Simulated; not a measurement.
**C4H2Cl2Hf: single points with varied inputs**

Aim: run C4H2Cl2Hf under a spread of inputs, and see what each costs and gives.

Computed with an electronic-structure code, Gaussian basis. Level: the settings change from run to run.

### Step 1. The relaxed structure

The structure was relaxed beforehand with PBE0-D4 in a triple-zeta def2 set. Hf takes a core potential in def2 sets; no spin-orbit term is included.

SMILES `C#[C][Hf]([Cl])([Cl])[C]#C`, 9 atoms, charge 0, spin multiplicity 1.

Atoms are counted from 1 here; the program's logs count them from 0.

Bond lengths: C1–C2 1.215 Å, C1–H8 1.068 Å, C2–Hf3 2.157 Å, Hf3–Cl4 2.325 Å, Hf3–Cl5 2.325 Å, Hf3–C6 2.157 Å, C6–C7 1.215 Å, C7–H9 1.068 Å. Angles: C2–C1–H8 180.0°, C1–C2–Hf3 179.3°, C2–Hf3–Cl4 109.2°, C2–Hf3–Cl5 109.2°, C2–Hf3–C6 108.0°, Cl4–Hf3–Cl5 111.9°, Cl4–Hf3–C6 109.2°, Cl5–Hf3–C6 109.2°, Hf3–C6–C7 179.3°, C6–C7–H9 180.0°.

### Step 2. PBE0/ANO-RCC-VTZP

Options: multiplicity 3, D4 dispersion.

in.yaml reads:

```yaml
crystal:
  periodic: [false, false, false]
  atoms:
    - {symbol: C, position_ang: [1.014385, -2.685741, 0.309638]}
    - {symbol: C, position_ang: [0.635517, -1.634725, -0.168548]}
    - {symbol: Hf, position_ang: [-0.042133, 0.239982, -0.991712]}
    - {symbol: Cl, position_ang: [-1.893879, -0.143443, -2.344778]}
    - {symbol: Cl, position_ang: [1.700849, 1.234352, -2.166539]}
    - {symbol: C, position_ang: [-0.614311, 1.519285, 0.647599]}
    - {symbol: C, position_ang: [-0.933612, 2.228361, 1.581457]}
    - {symbol: H, position_ang: [1.347051, -3.608699, 0.730503]}
    - {symbol: H, position_ang: [-1.213866, 2.850616, 2.402370]}
basis:
  gaussian: {orbitals: ANO-RCC-VTZP}
magnetization: {spin_polarized: true, initial_magnetization: 2}
hamiltonian: {xc: {name: PBE0}, dispersion: d4}
```

The run is started by

```
$ dft run in.yaml --threads 4 --pin off --events-out ev --progress --plain --max-ram 11315MiB
```

The program printed:

```text
Functional definition: PBE0
  name "PBE0"
  cite "Adamo & Barone, J. Chem. Phys. 110, 6158 (1999) doi:10.1063/1.478522"
  cite "Perdew, Burke & Ernzerhof, Phys. Rev. Lett. 77, 3865 (1996) doi:10.1103/PhysRevLett.77.3865"
  parent pbe
  parameter a = 0.25
  parameter kappa = 0.804
  parameter beta = 0.06672455060314922
  exchange = (1 - a)*pbe_x(kappa = kappa, mu = beta*pi^2/3) + a*exact_x
  correlation = pbe_c(beta = beta)
2947 factors; their error is unknown
mean field evaluation 1: about -439618.5379 eV, gradient 6.2e1 eV
mean field evaluation 2: about -439368.0345 eV, gradient 2.3e2 eV
mean field evaluation 4: about -439632.6723 eV, gradient 3.0e1 eV
mean field evaluation 8: about -439636.5414 eV, gradient 2.6e0 eV
mean field evaluation 16: about -439637.4972 eV, gradient 6.5e-2 eV
mean field evaluation 32: about -439637.5565 eV, gradient 3.7e-3 eV
mean field evaluation 64: about -439637.5565 eV, gradient 3.2e-5 eV
mean field -439637.55649424 eV, -16156.3822041244 hartree, gradient 6.3e-6 eV, S^2 2.008804; 8 other end points of the search recorded, 0 dependent functions left out
reference -439637.55654735 eV, -16156.3822060762 hartree; 67, 65 occupied and 253, 255 virtual orbitals, 2947 factors
Total energy: -439637.78619972 eV, -16156.3906456451 hartree
Relativity: scalar
```

Run time: 7.1 min. Hardware: 4 threads of Arm Neoverse V1, shared host; peak memory 4.7 GiB.

⟨S²⟩ 2.009.

### Step 3. wB97X/def2-TZVPD

Set apart from the defaults: unrestricted orbitals, finite nuclei, a point charge of -1.00 e beside it.

in.yaml, as its differences from that of step 2:

```diff
@@ -13,4 +13,4 @@
 basis:
-  gaussian: {orbitals: ANO-RCC-VTZP}
-magnetization: {spin_polarized: true, initial_magnetization: 2}
-hamiltonian: {xc: {name: PBE0}, dispersion: d4}
+  gaussian: {orbitals: def2-TZVPD, nuclear_model: gaussian, point_charges: [{charge: -1.00, position_ang: [6.060, -0.544, 0.178]}]}
+magnetization: {spin_polarized: true, initial_magnetization: 0}
+hamiltonian: {xc: {name: wB97X}}
```

The command is unchanged.

The program printed:

```text
Functional definition: wB97X
  name "wB97X"
  cite "Chai & Head-Gordon, J. Chem. Phys. 128, 084106 (2008) doi:10.1063/1.2834918"
  cite "Becke, J. Chem. Phys. 107, 8554 (1997) doi:10.1063/1.475007"
  parameter omega = 0.3/bohr
  parameter cx = 0.157706
  parameter cx1 = 0.726479
  parameter cx2 = 1.04760
  parameter cx3 = -5.70635
  parameter cx4 = 13.2794
  parameter css1 = -4.33879
  parameter css2 = 18.2308
  parameter css3 = -31.7430
  parameter css4 = 17.2901
  parameter cos1 = 2.37031
  parameter cos2 = -11.3995
  parameter cos3 = 6.58405
  parameter cos4 = -3.78132
  # The coefficients of nought are those of the uniform gas.
  exchange = spin_sum(e_x_unif_sr(omega)*poly(b97_u_x, 1 - cx, cx1, cx2, cx3, cx4)) + cx*exact_x_sr(omega)
      + exact_x_lr(omega)
  correlation = spin_sum(e_c_pw_same_spin*poly(b97_u_same, 1, css1, css2, css3, css4))
      + integral(e_c_pw_opposite_spin*poly(b97_u_opposite, 1, cos1, cos2, cos3, cos4))
1761 factors; their error is unknown
445 factors; integrals over basis functions are off by at most 3.7e-5 eV
mean field evaluation 1: about -30527.9529 eV, gradient 3.8e1 eV
mean field evaluation 2: about -30528.4887 eV, gradient 3.8e1 eV
mean field evaluation 4: about -30535.2691 eV, gradient 3.5e0 eV
mean field evaluation 8: about -30535.3276 eV, gradient 7.8e-2 eV
mean field evaluation 16: about -30535.3591 eV, gradient 5.2e-3 eV
mean field -30535.35905896 eV, -1122.1537478072 hartree, gradient 4.0e-5 eV, S^2 0.000000; 0 other end points of the search recorded, 0 dependent functions left out
reference -30535.35899151 eV, -1122.1537453281 hartree; 36, 36 occupied and 265, 265 virtual orbitals, 1761 factors
Total energy: -30535.35899151 eV, -1122.1537453281 hartree
```

It took 99 s on 4 threads of Arm Neoverse V1, shared host; peak memory 2.6 GiB.

⟨S²⟩ 0.000.

### Step 4. SPW92/def2-TZVPD

Options: unrestricted orbitals, finite nuclei, a point charge of -1.00 e beside it.

in.yaml, as its differences from that of step 3:

```diff
@@ -13,4 +13,5 @@
 basis:
-  gaussian: {orbitals: def2-TZVPD, nuclear_model: gaussian, point_charges: [{charge: -1.00, position_ang: [6.060, -0.544, 0.178]}]}
+  gaussian: {orbitals: def2-TZVPD, nuclear_model: gaussian, point_charges: [{charge: -1.00, position_ang: [5.590, -0.379, -0.915]}]}
 magnetization: {spin_polarized: true, initial_magnetization: 0}
-hamiltonian: {xc: {name: wB97X}}
+hamiltonian: {xc: {name: SPW92}}
+output: {forces: true}
```

Same command.

The program printed:

```text
Functional definition: SPW92
  name "SPW92"
  cite "Dirac, Proc. Camb. Phil. Soc. 26, 376 (1930) doi:10.1017/S0305004100016108"
  cite "Slater, Phys. Rev. 81, 385 (1951) doi:10.1103/PhysRev.81.385"
  cite "Perdew & Wang, Phys. Rev. B 45, 13244 (1992) doi:10.1103/PhysRevB.45.13244"
  exchange = slater_x
  correlation = pw_c
1725 factors; their error is unknown
mean field evaluation 1: about -30396.5323 eV, gradient 5.7e1 eV
mean field evaluation 2: about -30160.0880 eV, gradient 2.0e2 eV
mean field evaluation 4: about -30399.5370 eV, gradient 5.2e1 eV
mean field evaluation 8: about -30413.4183 eV, gradient 8.2e-1 eV
mean field evaluation 16: about -30413.3891 eV, gradient 1.4e-2 eV
mean field -30413.38906380 eV, -1117.6714331591 hartree, gradient 3.6e-5 eV, S^2 0.000000; 0 other end points of the search recorded, 0 dependent functions left out
the calculation of the forces begins
reference -30413.38914196 eV, -1117.6714360315 hartree; 36, 36 occupied and 265, 265 virtual orbitals, 1725 factors
Total energy: -30413.38914196 eV, -1117.6714360315 hartree
Atom 0 at     1.014385    -2.685741     0.309638 Å, force     0.003466    -0.169801     0.075040 eV/Å
Atom 1 at     0.635517    -1.634725    -0.168548 Å, force    -0.411408     0.758169    -0.341142 eV/Å
Atom 2 at    -0.042133     0.239982    -0.991712 Å, force     0.849439    -0.032576    -0.141964 eV/Å
Atom 3 at    -1.893879    -0.143443    -2.344778 Å, force    -0.042830     0.002479     0.007919 eV/Å
Atom 4 at     1.700849     1.234352    -2.166539 Å, force    -0.497917    -0.240452     0.297699 eV/Å
Atom 5 at    -0.614311     1.519285     0.647599 Å, force     0.104191    -0.352959    -0.478398 eV/Å
Atom 6 at    -0.933612     2.228361     1.581457 Å, force    -0.080001     0.118461     0.147660 eV/Å
Atom 7 at     1.347051    -3.608699     0.730503 Å, force     0.194694    -0.300965     0.138508 eV/Å
Atom 8 at    -1.213866     2.850616     2.402370 Å, force    -0.074882     0.216814     0.293223 eV/Å
Dipole moment:     0.462380    -0.147690     0.333348 e Å
```

Run time: 7 s. Hardware: 4 threads of Arm Neoverse V1, shared host; peak memory 0.6 GiB.

Largest force 0.928 eV/Å, dipole 2.83 D, ⟨S²⟩ 0.000.

### Step 5. PBE0-DH/def2-mTZVP

Set apart from the defaults: charge +1, multiplicity 2, a grid of angular degree 47, the search for lower states set to off.

in.yaml, as its differences from that of step 4:

```diff
@@ -13,5 +13,7 @@
 basis:
-  gaussian: {orbitals: def2-TZVPD, nuclear_model: gaussian, point_charges: [{charge: -1.00, position_ang: [5.590, -0.379, -0.915]}]}
-magnetization: {spin_polarized: true, initial_magnetization: 0}
-hamiltonian: {xc: {name: SPW92}}
+  gaussian: {orbitals: def2-mTZVP, final_grid: {core_spheres: 20, valence_spheres: 16, degree: 47}}
+total_charge: 1
+magnetization: {spin_polarized: true, initial_magnetization: 1}
+hamiltonian: {xc: {name: PBE0-DH}}
+scf: {lower_state_search: off}
 output: {forces: true}
```

The command is unchanged.

The program printed:

```text
Functional definition: PBE0-DH
  name "PBE0-DH"
  cite "Brémond & Adamo, J. Chem. Phys. 135, 024106 (2011) doi:10.1063/1.3604569"
  cite "Perdew, Burke & Ernzerhof, Phys. Rev. Lett. 77, 3865 (1996) doi:10.1103/PhysRevLett.77.3865"
  parameter a = 1/2
  parameter c = 1/8
  exchange = (1 - a)*pbe_x + a*exact_x
  correlation = (1 - c)*pbe_c + c*(mp2_os + mp2_ss)
these checks for a lower state are left out or cut short: starts, cluster_reference, orbital_swaps, neighbouring_geometries, increment
1547 factors; integrals over basis functions are off by at most 7.6e-4 eV
mean field evaluation 1: about -30491.1832 eV, gradient 4.6e1 eV
mean field evaluation 2: about -30491.3778 eV, gradient 4.5e1 eV
mean field evaluation 4: about -30500.0997 eV, gradient 1.9e1 eV
mean field evaluation 8: about -30502.8778 eV, gradient 3.1e0 eV
mean field evaluation 16: about -30503.1805 eV, gradient 7.1e-2 eV
mean field evaluation 32: about -30503.4406 eV, gradient 2.4e-2 eV
mean field -30503.44057544 eV, -1120.9807651727 hartree, gradient 3.0e-6 eV, S^2 0.798491; 0 other end points of the search recorded, 0 dependent functions left out
14 core orbitals not correlated: weight in the atoms' cores, before any rotation towards them, 1.000 or more for the frozen orbitals, at most 0.000 for the correlated occupied ones
reference -30503.44059953 eV, -1120.9807660582 hartree; 22, 21 occupied and 126, 127 virtual orbitals, 1547 factors
second order -34.50370560 eV of doubles, -0.00000000 eV of singles
the calculation of the forces begins
Total energy: -30507.75356273 eV, -1121.1392645324 hartree
Atom 0 at     1.014385    -2.685741     0.309638 Å, force     0.629290    -1.740913     0.758034 eV/Å
Atom 1 at     0.635517    -1.634725    -0.168548 Å, force    -0.460820     1.247890    -0.348019 eV/Å
Atom 2 at    -0.042133     0.239982    -0.991712 Å, force    -0.079202     0.449356    -1.857689 eV/Å
Atom 3 at    -1.893879    -0.143443    -2.344778 Å, force     0.426119     0.071310     0.376478 eV/Å
Atom 4 at     1.700849     1.234352    -2.166539 Å, force    -0.395873    -0.243690     0.336152 eV/Å
Atom 5 at    -0.614311     1.519285     0.647599 Å, force     0.407965    -0.942023    -0.915059 eV/Å
Atom 6 at    -0.933612     2.228361     1.581457 Å, force    -0.533269     1.190203     1.516855 eV/Å
Atom 7 at     1.347051    -3.608699     0.730503 Å, force     0.028903    -0.081772     0.049601 eV/Å
Atom 8 at    -1.213866     2.850616     2.402370 Å, force    -0.023113     0.049640     0.083647 eV/Å
Dipole moment:     0.066012    -0.374759     1.549139 e Å
Checks for a lower state left out: starts, cluster_reference, orbital_swaps, neighbouring_geometries, increment
```

Run time: 58 s. Hardware: 4 threads of Arm Neoverse V1, shared host; peak memory 1.1 GiB.

Largest force 2.000 eV/Å, ⟨S²⟩ 0.798.

### Step 6. B97M-V/ANO-RCC-VTZP

This run has finite nuclei.

in.yaml, as its differences from that of step 5:

```diff
@@ -13,7 +13,4 @@
 basis:
-  gaussian: {orbitals: def2-mTZVP, final_grid: {core_spheres: 20, valence_spheres: 16, degree: 47}}
-total_charge: 1
-magnetization: {spin_polarized: true, initial_magnetization: 1}
-hamiltonian: {xc: {name: PBE0-DH}}
-scf: {lower_state_search: off}
+  gaussian: {orbitals: ANO-RCC-VTZP, nuclear_model: gaussian}
+hamiltonian: {xc: {name: B97M-V}}
 output: {forces: true}
```

The command is unchanged.

The program printed:

```text
Functional definition: B97M-V
  name "B97M-V"
  cite "Mardirossian & Head-Gordon, J. Chem. Phys. 142, 074111 (2015) doi:10.1063/1.4907719"
  cite "Becke, J. Chem. Phys. 107, 8554 (1997) doi:10.1063/1.475007"
  cite "Vydrov & Van Voorhis, J. Chem. Phys. 133, 244103 (2010) doi:10.1063/1.3521275"
  # Of w^i u^j: cxij and so on, Table III.
  parameter cx00 = 1.000
  parameter cx01 = 1.308
  parameter cx02 = 1.901
  parameter cx10 = 0.416
  parameter cx11 = 3.070
  parameter css00 = 1.000
  parameter css02 = -1.855
  parameter css10 = -5.668
  parameter css32 = -20.497
  parameter css42 = -20.364
  parameter cos00 = 1.000
  parameter cos01 = 1.573
  parameter cos03 = -6.298
  parameter cos10 = 2.535
  parameter cos32 = -6.427
  parameter b = 6.0
  parameter c = 0.01
  gx(w, u) = cx00 + cx01*u + cx02*u^2 + (cx10 + cx11*u)*w
  gss(w, u) = css00 + css02*u^2 + css10*w + (css32*w^3 + css42*w^4)*u^2
  gos(w, u) = cos00 + cos01*u + cos03*u^3 + cos10*w + cos32*w^3*u^2
  exchange = spin_sum(e_x_unif_s*gx(b97_w, b97_u_x))
  correlation = spin_sum(e_c_pw_mod_same_spin*gss(b97_w, b97_u_same))
      + integral(e_c_pw_mod_opposite_spin*gos(b97_w_opposite, b97_u_opposite)) + vv10(b, c)
2539 factors; their error is unknown
mean field evaluation 1: about -439517.4513 eV, gradient 8.5e1 eV
mean field evaluation 2: about -439241.3589 eV, gradient 3.6e2 eV
mean field evaluation 4: about -439521.5250 eV, gradient 6.1e1 eV
mean field evaluation 8: about -439531.3060 eV, gradient 2.8e-1 eV
mean field evaluation 16: about -439531.2697 eV, gradient 4.6e-3 eV
mean field -439531.26967679 eV, -16152.4762356272 hartree, gradient 4.2e-5 eV, S^2 0.000000; 0 other end points of the search recorded, 0 dependent functions left out
the calculation of the forces begins
reference -439531.26978168 eV, -16152.4762394816 hartree; 66, 66 occupied and 254, 254 virtual orbitals, 2539 factors
Total energy: -439531.26978168 eV, -16152.4762394816 hartree
Relativity: scalar
Atom 0 at     1.014385    -2.685741     0.309638 Å, force     0.111646    -0.308864     0.135581 eV/Å
Atom 1 at     0.635517    -1.634725    -0.168548 Å, force    -0.146322     0.402913    -0.164522 eV/Å
Atom 2 at    -0.042133     0.239982    -0.991712 Å, force     0.004825    -0.027293     0.112737 eV/Å
Atom 3 at    -1.893879    -0.143443    -2.344778 Å, force     0.259323     0.054001     0.187805 eV/Å
Atom 4 at     1.700849     1.234352    -2.166539 Å, force    -0.244457    -0.138909     0.163322 eV/Å
Atom 5 at    -0.614311     1.519285     0.647599 Å, force     0.124604    -0.280814    -0.341515 eV/Å
Atom 6 at    -0.933612     2.228361     1.581457 Å, force    -0.094318     0.210812     0.270190 eV/Å
Atom 7 at     1.347051    -3.608699     0.730503 Å, force    -0.098141     0.272148    -0.122753 eV/Å
Atom 8 at    -1.213866     2.850616     2.402370 Å, force     0.082841    -0.183995    -0.240845 eV/Å
Dipole moment:     0.017541    -0.100042     0.413386 e Å
```

It took 82 s on 4 threads of Arm Neoverse V1, shared host; peak memory 1.4 GiB.

Largest force 0.459 eV/Å, dipole 2.04 D.

### Step 7. PBE-QIDH/def2-mTZVPP

Set apart from the defaults: atoms shaken by 0.15 Å, the search for lower states set to full.

in.yaml reads:

```yaml
crystal:
  periodic: [false, false, false]
  atoms:
    - {symbol: C, position_ang: [0.778716, -2.575065, 0.265793]}
    - {symbol: C, position_ang: [0.540090, -1.803819, -0.052895]}
    - {symbol: Hf, position_ang: [-0.186033, 0.304020, -1.033036]}
    - {symbol: Cl, position_ang: [-1.919548, 0.215953, -2.336860]}
    - {symbol: Cl, position_ang: [2.065562, 1.095601, -2.032113]}
    - {symbol: C, position_ang: [-0.650528, 1.407863, 0.698558]}
    - {symbol: C, position_ang: [-0.917439, 2.156975, 1.475493]}
    - {symbol: H, position_ang: [1.271259, -3.754484, 0.553475]}
    - {symbol: H, position_ang: [-0.927973, 3.015212, 2.386578]}
basis:
  gaussian: {orbitals: def2-mTZVPP}
hamiltonian: {xc: {name: PBE-QIDH}}
scf: {lower_state_search: full}
output: {forces: true}
```

Launched as before.

The program printed:

```text
Functional definition: PBE-QIDH
  name "PBE-QIDH"
  cite "Brémond, Sancho-García, Pérez-Jiménez & Adamo, J. Chem. Phys. 141, 031101 (2014) doi:10.1063/1.4890314"
  cite "Perdew, Burke & Ernzerhof, Phys. Rev. Lett. 77, 3865 (1996) doi:10.1103/PhysRevLett.77.3865"
  parameter a = 3^(-1/3)
  parameter c = 1/3
  exchange = (1 - a)*pbe_x + a*exact_x
  correlation = (1 - c)*pbe_c + c*(mp2_os + mp2_ss)
1679 factors; integrals over basis functions are off by at most 7.7e-4 eV
mean field evaluation 1: about -30469.8355 eV, gradient 8.0e1 eV
mean field evaluation 2: about -30470.1726 eV, gradient 7.9e1 eV
mean field evaluation 4: about -30484.6513 eV, gradient 1.3e1 eV
mean field evaluation 8: about -30485.1236 eV, gradient 3.4e-1 eV
mean field evaluation 16: about -30485.1318 eV, gradient 3.1e-4 eV
mean field evaluation 32: about -30484.9090 eV, gradient 1.3e0 eV
mean field evaluation 64: about -30485.1318 eV, gradient 3.7e-3 eV
mean field evaluation 96: about -30485.1318 eV, gradient 1.1e-5 eV
mean field -30485.13177646 eV, -1120.3079292205 hartree, gradient 6.9e-6 eV, S^2 0.000000; 3 other end points of the search recorded, 0 dependent functions left out
14 core orbitals not correlated: weight in the atoms' cores, before any rotation towards them, 1.000 or more for the frozen orbitals, at most 0.000 for the correlated occupied ones
reference -30485.13179086 eV, -1120.3079297496 hartree; 22, 22 occupied and 140, 140 virtual orbitals, 1679 factors
second order -31.97945634 eV of doubles, -0.00000000 eV of singles
the calculation of the forces begins
Total energy: -30495.79160964 eV, -1120.6996708643 hartree
Atom 0 at     0.778716    -2.575065     0.265793 Å, force    31.046657   -96.278840    38.231242 eV/Å
Atom 1 at     0.540090    -1.803819    -0.052895 Å, force   -29.848816    93.310377   -38.580399 eV/Å
Atom 2 at    -0.186033     0.304020    -1.033036 Å, force     6.576065    -1.726735     2.144928 eV/Å
Atom 3 at    -1.919548     0.215953    -2.336860 Å, force    -2.975196    -0.224516    -2.189188 eV/Å
Atom 4 at     2.065562     1.095601    -2.032113 Å, force    -2.201577    -0.566938     0.782710 eV/Å
Atom 5 at    -0.650528     1.407863     0.698558 Å, force     2.742484    -9.231175    -9.922972 eV/Å
Atom 6 at    -0.917439     2.156975     1.475493 Å, force    -2.762893    13.089062    13.788731 eV/Å
Atom 7 at     1.271259    -3.754484     0.553475 Å, force    -2.254145     4.884845    -0.828517 eV/Å
Atom 8 at    -0.927973     3.015212     2.386578 Å, force    -0.322579    -3.256081    -3.426534 eV/Å
Dipole moment:    -0.564681     0.207271     0.209749 e Å
```

Run time: 21 s. Hardware: 4 threads of Arm Neoverse V1, shared host; peak memory 0.66 GiB.

Largest force 108.144 eV/Å, dipole 3.06 D.

### Step 8. All runs side by side

```csv
level,charge,multiplicity,geometry,functions,energy (eV),time
PBE0/ANO-RCC-VTZP,0,3,relaxed,320,-439637.786,7.1 min
wB97X/def2-TZVPD,0,1,"relaxed, point charge",301,-30535.359,99 s
SPW92/def2-TZVPD,0,1,"relaxed, point charge",301,-30413.389,7 s
PBE0-DH/def2-mTZVP,1,2,relaxed,162,-30507.754,58 s
B97M-V/ANO-RCC-VTZP,0,1,relaxed,320,-439531.270,82 s
PBE-QIDH/def2-mTZVPP,0,1,shaken,176,-30495.792,21 s
```

### Step 9. Summary of results

| quantity | value |
| --- | --- |
| runs | 6 |
| quickest | SPW92/def2-TZVPD, 7 s |
| slowest | PBE0/ANO-RCC-VTZP, 7.1 min |

What this shows: The runs differ in state or geometry as well as level, so their energies can't be set against each other. Run time spans a factor of 61, from SPW92/def2-TZVPD to PBE0/ANO-RCC-VTZP. The jobs differ in tasks and options as well as level. At the PBE0-D4/def2-TZVP geometry and in the same state, the sound runs without point charges leave forces up to 0.46 eV/Å (B97M-V/ANO-RCC-VTZP), against 108.1 eV/Å where the atoms were moved.
